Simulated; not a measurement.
# AlCu: a closer look at a trial structure, part 2 of 3

Aim: for this structure of AlCu, see whether it has a gap, which orbitals make up the states near it and how charge is shared, tighten the relaxation and test it by its phonons.

DFT PBE, scalar-relativistic, plane waves, PAW.

### 3 A stricter relaxation, on the response runs' mesh and smearing

Contents of input.yaml:

```yaml
crystal:
  lattice:
    - [6.047976801, -2.0500666746, -0.0183127881]
    - [6.047976801, 2.0500666746, -0.0183127881]
    - [-3.9560925489, 0.0, 5.7008785255]
  atoms:
    - { symbol: Al, position: [0.5, 0.5, 0.5] }
    - { symbol: Al, position: [0.1554961207, 0.1554961207, 0.8502548237] }
    - { symbol: Al, position: [0.8445038793, 0.8445038793, 0.1497451763] }
    - { symbol: Al, position: [0.3785787463, 0.3785787463, 0.7611356789] }
    - { symbol: Al, position: [0.6214212537, 0.6214212537, 0.2388643211] }
    - { symbol: Cu, position: [0.0, 0.0, 0.0] }
    - { symbol: Cu, position: [0.2578993297, 0.2578993297, 0.2746441681] }
    - { symbol: Cu, position: [0.7421006703, 0.7421006703, 0.7253558319] }
    - { symbol: Cu, position: [0.109491347, 0.109491347, 0.4464804537] }
    - { symbol: Cu, position: [0.890508653, 0.890508653, 0.5535195463] }
basis:
  ecutwfc: 420
kpoints:
  mp_grid: { grid: [10, 10, 8] }
hamiltonian:
  xc: pbe
scf:
  occupations: { method: fermi_dirac, width: 0.15 }
output:
  forces: true
  stress: true
  eigenvalues: true
relax:
  adjacent_minimum: "off"
  f_tol: 0.001
  max_steps: 60
  cell: { stress_tol: 0.01 }
```

Command:

```bash
$ dft run input.yaml --threads 4 --pin off --max-ram 8192MiB --backend cpu --events-out ev --progress --plain --runs-dir out
```

Log:

```text
Warning: RAYON_NUM_THREADS=4 ignored (pool sized by the plan → 4); use --threads N
band count auto-derived: 67 (N_el = 110.0; filled up to band 55; 66 by the electrons, moments and atoms)
Engine: dft, aarch64-unknown-linux-gnu
Pseudopotentials: kind: paw
Pseudopotential: Al, paw, valence charge 3, recommended cutoff 420 eV (normal), Al.paw
Pseudopotential: Cu, paw, valence charge 19, recommended cutoff 420 eV (normal), Cu.paw
Functional definition: PBE
  parameter kappa = 0.804
  parameter beta = 0.06672455060314922
  exchange = pbe_x(kappa = kappa, mu = beta*pi^2/3)
  correlation = pbe_c(beta = beta)
Crystal: 10 atoms, lattice volume = 141.071 Å³
Basis set: ecut = 420 eV, 2771 PW (Γ), exchange–correlation on 90×90×96 points (8 copies of the dense FFT grid, shifted against one another)
Bands: 67, of which v1, the nominal top of the filled ones, is band 55 counted from 1 (54 counted from 0)
Symmetry: 4 space group operations
Space group: C2/m (ITA 12), of the structure as read, at distance tolerance 5.2e-5 Å
k-points: 227 of 800
Non-local potential: Al, projectors of the file, l = 0: 2, l = 1: 2, l = 2: 1
Non-local potential: Cu, projectors of the file, l = 0: 3, l = 1: 2, l = 2: 3, l = 3: 1
PAW form: soft (Blöchl's): semilocal exchange-correlation on the pseudo side does not see the compensation charge
PAW one-centre angular grid: Al, 110 points (default); XC on 64 Gauss nodes
PAW one-centre angular grid: Cu, 590 points (default); XC on 64 Gauss nodes
Initial density: superposition of atomic densities (neutral atoms: chi_scale 0, normalization atom), corrected by the library's trained network
Initial wavefunctions: pseudopotential atomic-orbital guess
Functional: x = pbe(κ = 0.804, μ = 0.2195149727645171), c = pbe(β = 0.06672455060314922)
SCF iter   1: F=—  HF=-35815.666465 eV  |F-HF|=—  |Δ(HF+E_count)|=         —  Δρ=3.29e-3  dr2=1.28e-2  ethr=1.77e-3  ⟨swp⟩=6.7  Hψ=61425  notcnv=0  defer=102
preconditioner: auto → Kerker (q_TF=auto, 2.617 Å⁻¹)  [metal: Δε(μ)=0.008 eV  Ē_g=7.650 eV  σ=0.150 eV  W_gap=0.01  n_scr=46 (ndim 8)  ℏωp=26.2 eV  f_vac=0.000  D(μ)=2.19/eV (n_scr^D=10)]
SCF iter   2: F=—  HF=-35815.665607 eV  |F-HF|=—  |Δ(HF+E_count)|=   8.57e-4  Δρ=1.20e-3  dr2=2.92e-3  ethr=1.16e-5  ⟨swp⟩=2.0  Hψ=24397  notcnv=0  defer=71
SCF iter   3: F=—  HF=-35815.665348 eV  |F-HF|=—  |Δ(HF+E_count)|=   2.59e-4  Δρ=8.09e-4  dr2=1.55e-3  ethr=2.65e-6  ⟨swp⟩=2.5  Hψ=23459  notcnv=0  defer=71
SCF iter   4: F=—  HF=-35815.665120 eV  |F-HF|=—  |Δ(HF+E_count)|=   2.28e-4  Δρ=1.91e-4  dr2=1.66e-4  ethr=1.41e-6  ⟨swp⟩=2.4  Hψ=19815  notcnv=0  defer=71
SCF iter   5: F=—  HF=-35815.665100 eV  |F-HF|=—  |Δ(HF+E_count)|=   1.93e-5  Δρ=2.86e-4  dr2=8.04e-5  ethr=1.51e-7  ⟨swp⟩=2.0  Hψ=21441  notcnv=0  defer=71
SCF iter   6: F=—  HF=-35815.665025 eV  |F-HF|=—  |Δ(HF+E_count)|=   7.52e-5  Δρ=8.68e-5  dr2=8.25e-6  ethr=7.31e-8  ⟨swp⟩=2.0  Hψ=21896  notcnv=0  defer=71
SCF iter   7: F=—  HF=-35815.665025 eV  |F-HF|=—  |Δ(HF+E_count)|=   3.93e-7  Δρ=2.11e-5  dr2=8.37e-7  ethr=7.50e-9  ⟨swp⟩=2.0  Hψ=21631  notcnv=0  defer=71
SCF iter   8: F=—  HF=-35815.665025 eV  |F-HF|=—  |Δ(HF+E_count)|=   5.18e-8  Δρ=8.67e-6  dr2=8.95e-8  ethr=9.09e-11  ⟨swp⟩=5.5  Hψ=60316  notcnv=0
SCF iter   9: F=-35815.665025 eV  HF=-35815.665025 eV  |F-HF|=4.64e-8  |Δ(HF+E_count)|=   1.35e-9  Δρ=6.61e-6  dr2=3.63e-8  ethr=8.13e-11  ⟨swp⟩=4.0  Hψ=47179  notcnv=0
SCF 1 converged in 9 iterations: F = -35815.665025 eV  dr2 = 3.63e-8
relax step   1: F+E_penalty+E_count = -35815.66502466 eV  Δ(F+E_penalty+E_count) = +0.000e0 eV  max|allowed force component| = 1.015e-2 eV/Å  Δτ_max = 0.0000 Å  P = +0.093 GPa  Ω = 141.071 Å³  (9 SCF iters, dr2 threshold 1.00e-7 eV, accepted)
Crystal: 10 atoms, lattice volume = 141.148 Å³
Initial density: handed on by an earlier stage of this run
Initial wavefunctions: those handed on with the density
iter 1 solved again at ethr=6.51e-8 eV; its pass at ethr=3.10e-3 eV (dr2=7.16e-5 eV) is discarded
SCF iter   1: F=—  HF=-35815.665212 eV  |F-HF|=—  |Δ(HF+E_count)|=         —  Δρ=2.56e-4  dr2=7.49e-5  ethr=6.51e-8  ⟨swp⟩=2.4  Hψ=63544  notcnv=0
preconditioner: auto → Kerker (q_TF=auto, 2.617 Å⁻¹)  [metal: Δε(μ)=0.010 eV  Ē_g=7.647 eV  σ=0.150 eV  W_gap=0.02  n_scr=46 (ndim 8)  ℏωp=26.1 eV  f_vac=0.000  D(μ)=2.20/eV (n_scr^D=10)]
SCF iter   2: F=—  HF=-35815.665165 eV  |F-HF|=—  |Δ(HF+E_count)|=   4.73e-5  Δρ=8.73e-5  dr2=1.19e-5  ethr=6.51e-8  ⟨swp⟩=2.2  Hψ=20497  notcnv=0
SCF iter   3: F=—  HF=-35815.665161 eV  |F-HF|=—  |Δ(HF+E_count)|=   3.85e-6  Δρ=5.86e-5  dr2=5.51e-6  ethr=1.09e-8  ⟨swp⟩=2.0  Hψ=21792  notcnv=0
SCF iter   4: F=—  HF=-35815.665160 eV  |F-HF|=—  |Δ(HF+E_count)|=   1.10e-6  Δρ=1.38e-5  dr2=3.27e-7  ethr=5.01e-9  ⟨swp⟩=2.1  Hψ=21334  notcnv=0
iter 5 did not close the SCF: its close was put off for the readings that it lacked (scf_convergence_deferred on its scf_iter line)
SCF iter   5: F=-35815.665160 eV  HF=-35815.665160 eV  |F-HF|=6.00e-9  |Δ(HF+E_count)|=   4.13e-8  Δρ=2.16e-6  dr2=1.17e-8  ethr=2.97e-10  ⟨swp⟩=2.1  Hψ=22885  notcnv=0
SCF iter   6: F=-35815.665160 eV  HF=-35815.665160 eV  |F-HF|=3.38e-9  |Δ(HF+E_count)|=   5.21e-9  Δρ=1.44e-6  dr2=3.33e-9  ethr=1.06e-11  ⟨swp⟩=2.1  Hψ=42505  notcnv=0
SCF 2 converged in 6 iterations: F = -35815.665160 eV  dr2 = 3.33e-9
relax step   2: F+E_penalty+E_count = -35815.66515971 eV  Δ(F+E_penalty+E_count) = -1.351e-4 eV  max|allowed force component| = 8.286e-3 eV/Å  Δτ_max = 0.0014 Å  P = +0.030 GPa  Ω = 141.148 Å³  energy of the carried Pulay correction = -3.543e-5 eV  (6 SCF iters, dr2 threshold 1.22e-7 eV, accepted)
Crystal: 10 atoms, lattice volume = 141.193 Å³
iter 1 solved again at ethr=1.12e-7 eV; its pass at ethr=3.10e-3 eV (dr2=1.23e-4 eV) is discarded
SCF iter   1: F=—  HF=-35815.665342 eV  |F-HF|=—  |Δ(HF+E_count)|=         —  Δρ=3.58e-4  dr2=1.27e-4  ethr=1.12e-7  ⟨swp⟩=2.0  Hψ=62821  notcnv=0
preconditioner: auto → Kerker (q_TF=auto, 2.617 Å⁻¹)  [metal: Δε(μ)=0.002 eV  Ē_g=7.645 eV  σ=0.150 eV  W_gap=0.00  n_scr=46 (ndim 8)  ℏωp=26.1 eV  f_vac=0.000  D(μ)=2.20/eV (n_scr^D=10)]
SCF iter   2: F=—  HF=-35815.665323 eV  |F-HF|=—  |Δ(HF+E_count)|=   1.93e-5  Δρ=1.86e-4  dr2=3.84e-5  ethr=1.12e-7  ⟨swp⟩=1.1  Hψ=16238  notcnv=0
SCF iter   3: F=—  HF=-35815.665256 eV  |F-HF|=—  |Δ(HF+E_count)|=   6.70e-5  Δρ=1.07e-4  dr2=1.05e-5  ethr=3.49e-8  ⟨swp⟩=2.0  Hψ=24231  notcnv=0
SCF iter   4: F=—  HF=-35815.665226 eV  |F-HF|=—  |Δ(HF+E_count)|=   2.95e-5  Δρ=1.60e-5  dr2=4.27e-7  ethr=9.56e-9  ⟨swp⟩=2.0  Hψ=22646  notcnv=0
SCF iter   5: F=—  HF=-35815.665226 eV  |F-HF|=—  |Δ(HF+E_count)|=   4.56e-8  Δρ=7.50e-6  dr2=6.99e-8  ethr=3.88e-10  ⟨swp⟩=2.1  Hψ=22523  notcnv=0
SCF iter   6: F=-35815.665226 eV  HF=-35815.665226 eV  |F-HF|=3.02e-9  |Δ(HF+E_count)|=   1.19e-8  Δρ=1.64e-6  dr2=4.52e-9  ethr=1.48e-11  ⟨swp⟩=4.2  Hψ=49892  notcnv=0
SCF 3 converged in 6 iterations: F = -35815.665226 eV  dr2 = 4.52e-9
relax step   3: F+E_penalty+E_count = -35815.66522615 eV  Δ(F+E_penalty+E_count) = -6.644e-5 eV  max|allowed force component| = 4.821e-3 eV/Å  Δτ_max = 0.0028 Å  P = -0.008 GPa  Ω = 141.193 Å³  energy of the carried Pulay correction = -5.590e-5 eV  (6 SCF iters, dr2 threshold 1.62e-8 eV, accepted)
[... 10 lines left out ...]
relax step   4: F+E_penalty+E_count = -35815.66524246 eV  Δ(F+E_penalty+E_count) = -1.631e-5 eV  max|allowed force component| = 1.233e-3 eV/Å  Δτ_max = 0.0021 Å  P = -0.000 GPa  Ω = 141.183 Å³  energy of the carried Pulay correction = -5.137e-5 eV  (6 SCF iters, dr2 threshold 1.45e-9 eV, accepted)
[... 10 lines left out ...]
relax step   5: F+E_penalty+E_count = -35815.66524522 eV  Δ(F+E_penalty+E_count) = -2.764e-6 eV  max|allowed force component| = 5.790e-4 eV/Å  Δτ_max = 0.0004 Å  P = +0.002 GPa  Ω = 141.178 Å³  energy of the carried Pulay correction = -4.918e-5 eV  (6 SCF iters, dr2 threshold 9.50e-11 eV, accepted)
Initial wavefunctions: pseudopotential atomic-orbital guess (no wavefunctions were taken with the density)
iter 1 solved again at ethr=1.77e-7 eV; its pass at ethr=3.10e-3 eV (dr2=1.95e-4 eV) is discarded
SCF iter   1: F=—  HF=-35815.665330 eV  |F-HF|=—  |Δ(HF+E_count)|=         —  Δρ=6.80e-5  dr2=1.35e-7  ethr=1.77e-7  ⟨swp⟩=3.0  Hψ=94604  notcnv=0
preconditioner: auto → Kerker (q_TF=auto, 2.617 Å⁻¹)  [metal: Δε(μ)=0.004 eV  Ē_g=7.645 eV  σ=0.150 eV  W_gap=0.01  n_scr=46 (ndim 8)  ℏωp=26.1 eV  f_vac=0.000  D(μ)=2.20/eV (n_scr^D=10)]
SCF iter   2: F=—  HF=-35815.665286 eV  |F-HF|=—  |Δ(HF+E_count)|=   4.40e-5  Δρ=3.45e-5  dr2=3.51e-8  ethr=1.23e-10  ⟨swp⟩=2.3  Hψ=26510  notcnv=0
SCF iter   3: F=—  HF=-35815.665292 eV  |F-HF|=—  |Δ(HF+E_count)|=   5.74e-6  Δρ=1.12e-6  dr2=7.92e-10  ethr=3.19e-11  ⟨swp⟩=1.0  Hψ=15209  notcnv=0
SCF iter   4: F=—  HF=-35815.665292 eV  |F-HF|=—  |Δ(HF+E_count)|=  8.15e-10  Δρ=1.77e-7  dr2=3.35e-11  ethr=1.00e-12  ⟨swp⟩=2.0  Hψ=21973  notcnv=0
SCF iter   5: F=—  HF=-35815.665292 eV  |F-HF|=—  |Δ(HF+E_count)|=  7.28e-12  Δρ=6.90e-8  dr2=9.14e-12  ethr=1.00e-12  ⟨swp⟩=1.0  Hψ=15209  notcnv=0
iter 6 did not close the SCF: its close was put off for the readings that it lacked (scf_convergence_deferred on its scf_iter line)
SCF iter   6: F=-35815.665292 eV  HF=-35815.665292 eV  |F-HF|=4.37e-11  |Δ(HF+E_count)|=  2.18e-11  Δρ=2.95e-8  dr2=1.69e-12  ethr=1.00e-12  ⟨swp⟩=1.0  Hψ=15209  notcnv=0
iter 7 did not close the SCF: its close was put off for the readings that it lacked (scf_convergence_deferred on its scf_iter line)
SCF iter   7: F=-35815.665292 eV  HF=-35815.665292 eV  |F-HF|=7.28e-12  |Δ(HF+E_count)|=  1.46e-11  Δρ=1.58e-8  dr2=3.00e-13  ethr=1.00e-12  ⟨swp⟩=1.0  Hψ=15209  notcnv=0
iter 8 did not close the SCF: its close was put off for the readings that it lacked (scf_convergence_deferred on its scf_iter line)
SCF iter   8: F=-35815.665292 eV  HF=-35815.665292 eV  |F-HF|=0.00e0  |Δ(HF+E_count)|=  7.28e-12  Δρ=7.18e-9  dr2=5.85e-14  ethr=1.00e-12  ⟨swp⟩=1.0  Hψ=15209  notcnv=0
iter 9 did not close the SCF: its close was put off for the readings that it lacked (scf_convergence_deferred on its scf_iter line)
SCF iter   9: F=-35815.665292 eV  HF=-35815.665292 eV  |F-HF|=7.28e-12  |Δ(HF+E_count)|=    0.00e0  Δρ=2.24e-9  dr2=6.85e-15  ethr=1.00e-12  ⟨swp⟩=1.0  Hψ=15209  notcnv=0
SCF iter  10: F=-35815.665292 eV  HF=-35815.665292 eV  |F-HF|=0.00e0  |Δ(HF+E_count)|=  7.28e-12  Δρ=8.34e-10  dr2=1.44e-15  ethr=1.00e-12  ⟨swp⟩=2.1  Hψ=37147  notcnv=0
SCF 6 converged in 10 iterations: F = -35815.665292 eV  dr2 = 1.44e-15
relax step   6: F+E_penalty+E_count = -35815.66529180 eV  Δ(F+E_penalty+E_count) = -4.658e-5 eV  max|allowed force component| = 5.798e-4 eV/Å  Δτ_max = 0.0000 Å  P = +0.002 GPa  Ω = 141.178 Å³  stress off target by 6.38e-3 GPa  SCF on the basis re-selected at this cell (its energy is not comparable with the rows above)  (10 SCF iters)
basis re-selected at this cell: Δ(F+E_penalty+E_count) = -4.658e-5 eV, ΔP = +0.000 GPa vs the last step (what re-selecting the basis moved, of the pressure what is left beyond the Pulay correction that the steps carried, after the strain that the cell walked since its last selection, with what the two solves' SCF thresholds leave and, on support functions, any second-order correction that the steps lacked; it is no measure of the basis error at this ecutwfc). This SCF's stress stands 6.38e-3 GPa from its target on what of the cell is left free (relax.cell.stress_tol is 1.00e-2 GPa) and its largest allowed force component is 5.80e-4 eV/Å (relax.f_tol is 1.00e-3 eV/Å): within both
SCF converged after 10 iterations
Free energy (F): -35815.665292 eV
Harris-Foulkes:  -35815.665292 eV  (|F-HF|=0.00e0)
Internal energy: -35815.500528 eV  (E = F + TS)
E sigma→0 (E₀):  -35815.582910 eV
Entropy (-TS):   -0.164764 eV (-16.476 meV/atom)
Fermi energy:    11.916033 eV
--- Per-component energies (eV) ---
  E_band       = -2250.860666
  E_kinetic    = 1614.951287
  E_local      = -28361.135490  (includes V_loc(G=0)·N_el)
  E_nonlocal   = 1979.651568
  E_hartree    = 12745.901066
  E_xc         = -650.657889
  E_vxc        = -728.403103  (∫ρ·V_xc dr)
  E_paw        = -10634.698292  (= ΣΔE_a)
  E_vpaw       = -2247.728440  (= ΣTr[D̂ρ^β])
  E_aug_tail   = 0.001379  (compensation charges beyond the density's cutoff)
  E_ewald      = -12509.514157
  E_smearing   = -0.164764  (= −TS)
  E_closure    = -0.000000  (closes the sum)
  Σ components = -35815.665292   (vs F -35815.665292, Δ=0.00e0)
--- Forces (eV/Å), atoms counted from 1 ---
  atom   1  Al     0.00000000     0.00000000     0.00000000
  atom   2  Al    -0.00052489    -0.00000000     0.00017512
  atom   3  Al     0.00052489     0.00000000    -0.00017512
  atom   4  Al     0.00057980     0.00000000    -0.00001727
  atom   5  Al    -0.00057980    -0.00000000     0.00001727
  atom   6  Cu     0.00000000     0.00000000     0.00000000
  atom   7  Cu    -0.00025994     0.00000000     0.00000089
  atom   8  Cu     0.00025994    -0.00000000    -0.00000089
  atom   9  Cu     0.00012984     0.00000000     0.00022385
  atom  10  Cu    -0.00012984    -0.00000000    -0.00022385
  max |Σ_I F_I| component: 5.42e-20 eV/Å
--- Stress (GPa, compression-positive) ---
        0.006331       0.000000       0.000609
        0.000000       0.001162       0.000000
        0.000609       0.000000      -0.001102
  P = ⅓ Tr σ = 0.0021 GPa (0.021 kbar)
--- Band table (eV; the first three rows and the last of 227) ---
  k-point 0: bands = ["-101.8351", "-101.8350", "-101.7547", "-101.7546", "-101.6872", "-59.2228", "-59.2214", "-59.1873", "-59.1867", "-59.1710", "-59.1707", "-59.1399", "-59.1391", "-59.1158", "-59.1133", "-59.0982", "-59.0910", "-59.0903", "-59.0291", "-59.0021", "1.1211", "5.1752", "5.2086", "5.4107", "5.5510", "6.3374", "6.4446", "6.9770", "7.0588", "7.2222", "7.2820", "7.3749", "7.4238", "7.4791", "7.6091", "7.7506", "7.8326", "7.8416", "7.9174", "7.9457", "8.1226", "8.1312", "8.2444", "8.3068", "8.3736", "8.4305", "8.6542", "8.7068", "8.9767", "9.1823", "9.3092", "9.6673", "11.4082", "11.6861", "12.8258", "13.0711", "13.1812", "13.8361", "13.9169", "14.0337", "15.0372", "15.6035", "17.8887", "18.0017", "18.1352", "18.2053", "18.2771"]
  k-point 1: bands = ["-101.8351", "-101.8350", "-101.7547", "-101.7546", "-101.6872", "-59.2229", "-59.2213", "-59.1873", "-59.1867", "-59.1710", "-59.1707", "-59.1398", "-59.1391", "-59.1159", "-59.1132", "-59.0982", "-59.0911", "-59.0902", "-59.0292", "-59.0021", "1.1917", "4.4862", "5.0612", "5.6269", "5.9023", "6.3190", "6.6231", "6.9947", "7.0754", "7.2232", "7.3484", "7.3725", "7.4265", "7.4551", "7.6345", "7.6789", "7.7375", "7.8289", "7.9506", "8.0521", "8.1321", "8.1330", "8.2832", "8.3670", "8.3861", "8.4481", "8.6392", "8.6861", "8.9541", "9.2110", "9.3435", "9.9291", "11.1784", "11.9347", "12.6101", "12.6254", "13.1065", "13.6668", "14.0258", "14.3394", "15.5046", "16.0800", "16.7406", "17.3787", "17.5865", "17.8597", "18.0845"]
  k-point 2: bands = ["-101.8351", "-101.8350", "-101.7547", "-101.7546", "-101.6872", "-59.2232", "-59.2212", "-59.1873", "-59.1867", "-59.1710", "-59.1706", "-59.1398", "-59.1391", "-59.1160", "-59.1130", "-59.0983", "-59.0912", "-59.0902", "-59.0293", "-59.0021", "1.4004", "3.6912", "4.8676", "5.5676", "6.1553", "6.5948", "6.7558", "7.0465", "7.1476", "7.3017", "7.3694", "7.3945", "7.4286", "7.4656", "7.5375", "7.6631", "7.7032", "7.7506", "8.0690", "8.0784", "8.1298", "8.1892", "8.3343", "8.4103", "8.5084", "8.5258", "8.6016", "8.6268", "8.8883", "9.1549", "9.9132", "10.4782", "10.9663", "11.7223", "11.7930", "12.8402", "12.9338", "13.7462", "14.0049", "15.1420", "15.2269", "15.8123", "16.3069", "16.4528", "17.0672", "17.3776", "17.9499"]
  k-point 226: bands = ["-101.8351", "-101.8350", "-101.7547", "-101.7546", "-101.6872", "-59.2229", "-59.2214", "-59.1873", "-59.1867", "-59.1710", "-59.1707", "-59.1397", "-59.1392", "-59.1164", "-59.1127", "-59.0982", "-59.0918", "-59.0896", "-59.0291", "-59.0021", "2.1990", "2.3370", "4.8255", "5.2783", "6.6078", "6.8451", "6.8786", "7.0544", "7.0815", "7.2492", "7.3545", "7.4608", "7.4831", "7.5276", "7.5346", "7.7855", "7.8308", "7.8988", "7.9383", "8.0300", "8.0986", "8.2030", "8.2223", "8.2624", "8.3707", "8.3761", "8.6763", "8.7163", "8.9116", "9.7908", "10.3354", "10.7544", "11.6496", "11.7744", "11.8412", "12.6830", "12.7913", "13.3581", "13.3630", "13.5314", "15.2633", "15.3418", "16.1473", "16.5718", "17.4893", "17.8217", "18.2924"]
--- Relaxed structure (5 steps of the walk, 5 accepted, 1 SCFs on fresh bases) ---
  F+E_penalty+E_count = -35815.66529180 eV   max|allowed force component| = 5.798e-4 eV/Å   (the final SCF, on the basis selected at the relaxed cell)
  cell:  # Å, volume = 141.1781 Å³
    - [6.05248514495802, -2.051095626564966, -0.013370486086108694]
    - [6.05248514495802, 2.051095626564966, -0.013370486086108694]
    - [-3.9544010525531634, -1.6385438678406979e-19, 5.694876882708914]
  atoms:
    - { symbol: Al, position: [0.5, 0.5, 0.5000000000000001] }
    - { symbol: Al, position: [0.1556970091444034, 0.1556970091444034, 0.8503299033905901] }
    - { symbol: Al, position: [0.8443029908555967, 0.8443029908555967, 0.14967009660941014] }
    - { symbol: Al, position: [0.37820960210828103, 0.37820960210828103, 0.7608065601350839] }
    - { symbol: Al, position: [0.621790397891719, 0.621790397891719, 0.2391934398649163] }
    - { symbol: Cu, position: [2.0945036800410217e-21, 2.094503680041021e-21, 5.7189041009850695e-21] }
    - { symbol: Cu, position: [0.2578738821120419, 0.2578738821120419, 0.27497417836034155] }
    - { symbol: Cu, position: [0.7421261178879583, 0.7421261178879583, 0.7250258216396587] }
    - { symbol: Cu, position: [0.10890208719366498, 0.10890208719366498, 0.44600025799658116] }
    - { symbol: Cu, position: [0.8910979128063351, 0.8910979128063351, 0.553999742003419] }
```

Wall time 3.4 min (4 threads of Arm Neoverse V2, shared host); peak memory 1.7 GiB.

The steps of the relaxation:

| step | E - E(step 1) (eV/cell) | largest force component (eV/Å) | pressure (GPa) | volume (Å³) |
| --- | --- | --- | --- | --- |
| 1 | 0.0000 | 0.0102 | 0.09 | 141.07 |
| 2 | -0.0001 | 0.0083 | 0.03 | 141.15 |
| 3 | -0.0002 | 0.0048 | -0.01 | 141.19 |
| 4 | -0.0002 | 0.0012 | 0.00 | 141.18 |
| 5 | -0.0002 | 0.0006 | 0.00 | 141.18 |
| 6 | -0.0003 | 0.0006 | 0.00 | 141.18 |

Step 1 is the start. Step 6 repeats the geometry before it on a plane-wave basis chosen anew for that cell, so its energy need not be comparable with the rows above.

Lengths and angles in the start's conventional setting:

|  | before | after | change |
| --- | --- | --- | --- |
| a (Å) | 12.096 | 12.105 | +0.1 % |
| b (Å) | 4.100 | 4.102 | +0.1 % |
| c (Å) | 6.939 | 6.933 | -0.1 % |
| β (°) | 124.93 | 124.90 | 0.0 % |
| volume (Å³/atom) | 14.11 | 14.12 | +0.1 % |
| shortest distance (Å) | 2.404 | 2.407 | +0.1 % |
| space group (0.01 Å) | C2/m | C2/m | same |

The run keeps the 4 symmetry operations of the start, so it could not have lowered the symmetry.

[end of part 2 of 3]
